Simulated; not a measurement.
**ZnReH: one candidate of a structure search**

Aim: relax a trial structure of ZnReH and see where it ends.

Computed with an electronic-structure code (DFT PBE, scalar-relativistic, plane waves, PAW, unless a step's input says otherwise).

### Step 1. The structure to begin with

It takes space group P-6m2 (No. 187, hexagonal). The conventional cell has a = 3.340 Å, b = 3.340 Å, c = 3.405 Å, α = 90.00°, β = 90.00°, γ = 120.00°. Zn (site symmetry -6m2) is surrounded by 3 H at 1.93 Å. Re (site symmetry -6m2) has 6 H at 2.57 Å and 6 Zn at 2.57 Å as nearest neighbours. H (site symmetry -6m2) has 3 Zn at 1.93 Å and 6 Re at 2.57 Å as nearest neighbours.

Structure file:

```cif
data_structure
_symmetry_space_group_name_H-M 'P-6m2'
_symmetry_Int_Tables_number 187
_cell_length_a 3.3402
_cell_length_b 3.3402
_cell_length_c 3.4051
_cell_angle_alpha 90.000
_cell_angle_beta 90.000
_cell_angle_gamma 120.000
_cell_volume 32.90
loop_
_atom_site_label
_atom_site_type_symbol
_atom_site_symmetry_multiplicity
_atom_site_Wyckoff_symbol
_atom_site_fract_x
_atom_site_fract_y
_atom_site_fract_z
_atom_site_occupancy
Zn1 Zn 1 a 0.00000 0.00000 0.00000 1
Re1 Re 1 f 0.66667 0.33333 0.50000 1
H1 H 1 c 0.33333 0.66667 0.00000 1
```

Recipe of the guess: species swapped into a database cell of YHSe (P-6m2, No. 187), with Zn on the Y sites and Re on the Se sites. Lengths come from tabulated atomic sizes and are only a guess.

### Step 2. A first look at the guess

The input, input.yaml:

```yaml
crystal:
  lattice:
    - [3.34018955, 0.0, 0.0]
    - [-1.67009477, 2.892689, 0.0]
    - [0.0, 0.0, 3.40507976]
  atoms:
    - { symbol: Zn, position: [0.0, 0.0, 0.0] }
    - { symbol: Re, position: [0.66666667, 0.33333333, 0.5] }
    - { symbol: H, position: [0.33333333, 0.66666667, 0.0] }
basis:
  ecutwfc: 420
kpoints:
  mp_grid: { grid: [6, 6, 6] }
hamiltonian:
  xc: pbe
scf:
  occupations: { method: gaussian, width: 0.1 }
  lower_state_search: "off"
output:
  forces: true
  stress: true
  eigenvalues: true
```

Command:

```console
> dft run input.yaml --threads 1 --pin off --max-ram 2560MiB --backend cpu --events-out ev --progress --plain --runs-dir out
```

The log of the run (excerpt; [...] marks lines left out):

```text
[...]
SCF converged after 6 iterations
Free energy (F): -14200.011294 eV
[...]
E sigma→0 (E₀):  -14200.009568 eV
Entropy (-TS):   -0.003453 eV (-1.151 meV/atom)
Fermi energy:    16.051761 eV
[...]
--- Forces (eV/Å), atoms counted from 1 ---
  atom   1  Zn    -0.00000000    -0.00000000     0.00000000
  atom   2  Re     0.00000000     0.00000000     0.00000000
  atom   3  H     -0.00000000    -0.00000000     0.00000000
[...]
--- Stress (GPa, compression-positive) ---
       -6.190337       0.000000       0.000000
        0.000000      -6.190337       0.000000
        0.000000       0.000000       0.436346
  P = ⅓ Tr σ = -3.9814 GPa (-39.814 kbar)
--- Band table (eV; the first three rows and the last of 28) ---
  k-point 0: bands = ["-63.9036", "-25.7563", "-25.7563", "-25.7268", "4.8264", "8.1484", "8.6807", "8.6807", "8.7644", "8.7644", "13.5277", "14.2448", "14.2448", "16.5424", "16.5424", "18.7026", "19.5147", "25.8265"]
[...]
```

Wall time 1.9 s (1 thread of Arm Neoverse V1, shared host); peak memory 0.29 GiB.

The probe gives pressure -4.0 GPa, largest force 0.00 eV/Å, gap on this mesh none (metal). The relaxation goes to the converged mesh at once.

### Step 3. Spin check on a coarse mesh

input.yaml: that of step 2 with these lines changed.

```diff
@@ -7,3 +7,3 @@
     - { symbol: Zn, position: [0.0, 0.0, 0.0] }
-    - { symbol: Re, position: [0.66666667, 0.33333333, 0.5] }
+    - { symbol: Re, position: [0.66666667, 0.33333333, 0.5], spin: 1.0 }
     - { symbol: H, position: [0.33333333, 0.66666667, 0.0] }
@@ -22 +22,4 @@
   eigenvalues: true
+  populations: true
+magnetization:
+  spin_polarized: true
```

Command:

```console
> dft run input.yaml --threads 1 --pin off --max-ram 2560MiB --backend cpu --events-out ev --progress --plain --runs-dir out
```

The log of the run (excerpt; [...] marks lines left out):

```text
[...]
SCF converged after 16 iterations
Magnetization: -0.0000 μB (14.0000 up, 14.0000 down)
Absolute magnetization: 0.0000 μB (∫|ρ↑−ρ↓|, with the PAW one-centre terms)
Spin contamination: 0.0000 ħ² per cell (⟨S²⟩ above its minimum at these occupations)
Per-site moments (μB) at R_I (Å): [(1.8710347171576676e-8, 0.7954894755163554), (-3.403801599505745e-9, 1.061143517995975), (1.059796033514744e-7, 0.7954894755163554)]
Free energy (F): -14200.011294 eV
[...]
E sigma→0 (E₀):  -14200.009568 eV
Entropy (-TS):   -0.003453 eV (-1.151 meV/atom)
Fermi energy:    16.051790 eV
[...]
--- Forces (eV/Å), atoms counted from 1 ---
  atom   1  Zn    -0.00000000     0.00000000     0.00000000
  atom   2  Re     0.00000000     0.00000000     0.00000000
  atom   3  H     -0.00000000    -0.00000000     0.00000000
[...]
--- Stress (GPa, compression-positive) ---
       -6.189970      -0.000000       0.000000
        0.000000      -6.189970       0.000000
        0.000000       0.000000       0.436366
  P = ⅓ Tr σ = -3.9812 GPa (-39.812 kbar)
--- Band table (eV; the first three rows and the last of 56) ---
  k-point 0 ↑: bands = ["-63.9036", "-25.7562", "-25.7562", "-25.7267", "4.8264", "8.1484", "8.6806", "8.6806", "8.7644", "8.7644", "13.5277", "14.2448", "14.2448", "16.5424", "16.5424", "18.7026", "19.5147", "25.8265", "25.8265"]
[...]
--- Löwdin populations: 3 sites ---
  site symbol       q [e]    m [muB]
     0     Zn     10.8577     0.0000
     1     Re     15.4318    -0.0000
     2      H      1.1770     0.0000
  spilling = 0.019052 (of n_electrons = 28.000000)
```

Run time: 7.1 s. Hardware: 1 thread of Arm Neoverse V1, shared host; peak memory 0.31 GiB.

Site by site:

| atom | Löwdin electrons |
| --- | --- |
| Zn1 | 10.86 |
| Re2 | 15.43 |
| H3 | 1.18 |

The Löwdin counts miss 0.53 of the 28 electrons, which the atomic orbitals do not span, so they are no charges.

The same cell is solved with trial moments on Re. The largest site moment that stays is 0.00 μB and the cell's total 0.00 μB. The workflow keeps spin only above 0.25 μB on a site, so the next run goes without spin.

(Part 1 of 2 ends here.)
